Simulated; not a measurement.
## Molecular dynamics of SrLiPO4

Input file:

```yaml
accuracy: low
crystal:
  lattice:
    - [5.083725, 0.0, 0.0]
    - [-2.541863, 4.402635, 0.0]
    - [0.0, 0.0, 8.44133]
  atoms:
    - { symbol: Li, position: [0.69064344, 0.29677227, 0.16511415] }
    - { symbol: Li, position: [0.32902959, 0.64946516, 0.65381208] }
    - { symbol: Sr, position: [-0.11016071, -0.02775791, 0.98356787] }
    - { symbol: Sr, position: [0.03565527, 0.02297699, 0.47228452] }
    - { symbol: P, position: [0.67536875, 0.35990357, 0.7606929] }
    - { symbol: P, position: [0.39846325, 0.66186182, 0.28624034] }
    - { symbol: O, position: [0.63050711, 0.36594358, 0.94591561] }
    - { symbol: O, position: [0.27005506, 0.65437886, 0.45478141] }
    - { symbol: O, position: [1.00375187, 0.34658484, 0.76345486] }
    - { symbol: O, position: [0.37990871, 0.10954873, 0.69637938] }
    - { symbol: O, position: [0.11263773, 0.53938443, 0.18204975] }
    - { symbol: O, position: [0.69523533, 0.62868511, 0.6810474] }
    - { symbol: O, position: [0.68641198, 0.96567323, 0.23344269] }
    - { symbol: O, position: [0.47805704, 0.39716798, 0.30334455] }
basis:
  ecutwfc: 420.0
kpoints:
  mp_grid: { grid: [2, 2, 1] }
hamiltonian:
  xc: pbe
scf:
  occupations: { method: fermi_dirac, width: 0.05 }
  lower_state_search: "off"
  max_iter: 64
md:
  timestep: 3
  n_steps: 200
  ensemble: nve
  temperature: 1950.0
  initial_velocities: maxwell_boltzmann
  seed: 543482
```

Command:

```bash
$ dft run input.yaml --threads 1 --pin off --max-ram 3072MiB --backend cpu --events-out ev --progress --plain --runs-dir out
```

It goes on from the last frame of an earlier run, with new velocities.

Output, in part (step lines):

```
md step     0: t =     0.00 fs  T =  1950.0 K  F+E_penalty+E_count = -13563.77320771 eV  E_kin = 3.276741 eV  conserved = -13560.49646674 eV  (9 SCF iters)
md step     1: t =     3.00 fs  T =  2001.1 K  F+E_penalty+E_count = -13563.86831699 eV  E_kin = 3.362586 eV  conserved = -13560.50573142 eV  (10 SCF iters)
md step     2: t =     6.00 fs  T =  1869.8 K  F+E_penalty+E_count = -13563.65046568 eV  E_kin = 3.142032 eV  conserved = -13560.50843335 eV  (10 SCF iters)
md step     3: t =     9.00 fs  T =  1568.7 K  F+E_penalty+E_count = -13563.12310147 eV  E_kin = 2.636028 eV  conserved = -13560.48707350 eV  (10 SCF iters)
md step     4: t =    12.00 fs  T =  1347.4 K  F+E_penalty+E_count = -13562.70568670 eV  E_kin = 2.264194 eV  conserved = -13560.44149306 eV  (9 SCF iters)
md step     5: t =    15.00 fs  T =  1474.8 K  F+E_penalty+E_count = -13562.96120752 eV  E_kin = 2.478259 eV  conserved = -13560.48294816 eV  (10 SCF iters)
md step     6: t =    18.00 fs  T =  1702.6 K  F+E_penalty+E_count = -13563.37024211 eV  E_kin = 2.860931 eV  conserved = -13560.50931107 eV  (9 SCF iters)
md step     7: t =    21.00 fs  T =  1759.9 K  F+E_penalty+E_count = -13563.45473412 eV  E_kin = 2.957240 eV  conserved = -13560.49749369 eV  (9 SCF iters)
[... lines left out ...]
md step   199: t =   597.00 fs  T =  2028.1 K  F+E_penalty+E_count = -13563.90302809 eV  E_kin = 3.407982 eV  conserved = -13560.49504648 eV  (9 SCF iters)
md step   200: t =   600.00 fs  T =  2199.8 K  F+E_penalty+E_count = -13564.20397567 eV  E_kin = 3.696486 eV  conserved = -13560.50748929 eV  (10 SCF iters)
```

The steps, from the saved trajectory:

```tsv
time (fs)	T (K)	potential energy less start (eV)	conserved less start (meV/atom)
0.0	1950	0.000	0.00
18.0	1703	0.403	-0.92
36.0	1779	0.279	-0.60
54.0	1592	0.595	-0.49
72.0	2188	-0.408	-0.59
90.0	1589	0.609	0.17
108.0	2118	-0.292	-0.61
126.0	1977	-0.043	0.10
144.0	2359	-0.697	-0.72
162.0	2041	-0.143	0.68
180.0	1598	0.588	-0.23
198.0	1459	0.843	1.24
216.0	1905	0.098	1.58
234.0	1695	0.429	0.04
252.0	1473	0.807	0.44
270.0	2205	-0.449	-1.45
288.0	2187	-0.399	-0.05
306.0	1891	0.101	0.20
324.0	2019	-0.129	-0.88
342.0	1533	0.710	0.62
360.0	1551	0.662	-0.68
378.0	1207	1.267	1.37
396.0	1770	0.333	2.27
414.0	2105	-0.270	-0.72
432.0	2304	-0.633	-2.77
450.0	1775	0.279	-1.12
468.0	1702	0.381	-2.50
486.0	1518	0.718	-0.61
504.0	1995	-0.119	-3.11
522.0	1564	0.670	1.46
540.0	2150	-0.335	0.09
558.0	1858	0.169	1.02
576.0	1990	-0.063	0.28
594.0	1820	0.247	1.98
```

The run went to its last step. The conserved energy wandered by up to 5.4 meV per atom (net -0.8 meV per atom), which is poor conservation. A run of 0.6 ps of so small a system gives no equilibrium averages. Limits of this set-up: coarse k mesh, low accuracy level.

Mean squared displacements from the first frame to the last, about the centre of mass: Li 0.56 Å², Sr 0.37 Å², P 0.19 Å², O 1.05 Å².

Last frame:

```xyz
14
Lattice="5.0837 0.0000 0.0000 -2.5419 4.4026 0.0000 0.0000 0.0000 8.4413" Properties=species:S:1:pos:R:3
Li 2.310 1.511 2.286
Li 0.250 2.899 5.686
Sr 0.337 -0.216 8.441
Sr 0.143 -0.006 4.117
P 2.360 1.469 6.332
P -0.197 3.077 2.337
O 1.976 2.210 7.621
O 0.179 4.001 3.553
O 3.946 1.129 6.426
O 1.394 0.187 6.324
O -1.723 2.909 2.420
O 1.853 2.387 5.027
O 0.152 3.981 0.908
O 0.481 1.743 2.075
```

Time of the run: 8.2 min on 1 thread of Arm Neoverse V1, with other jobs on the host, peak memory 0.44 GiB.
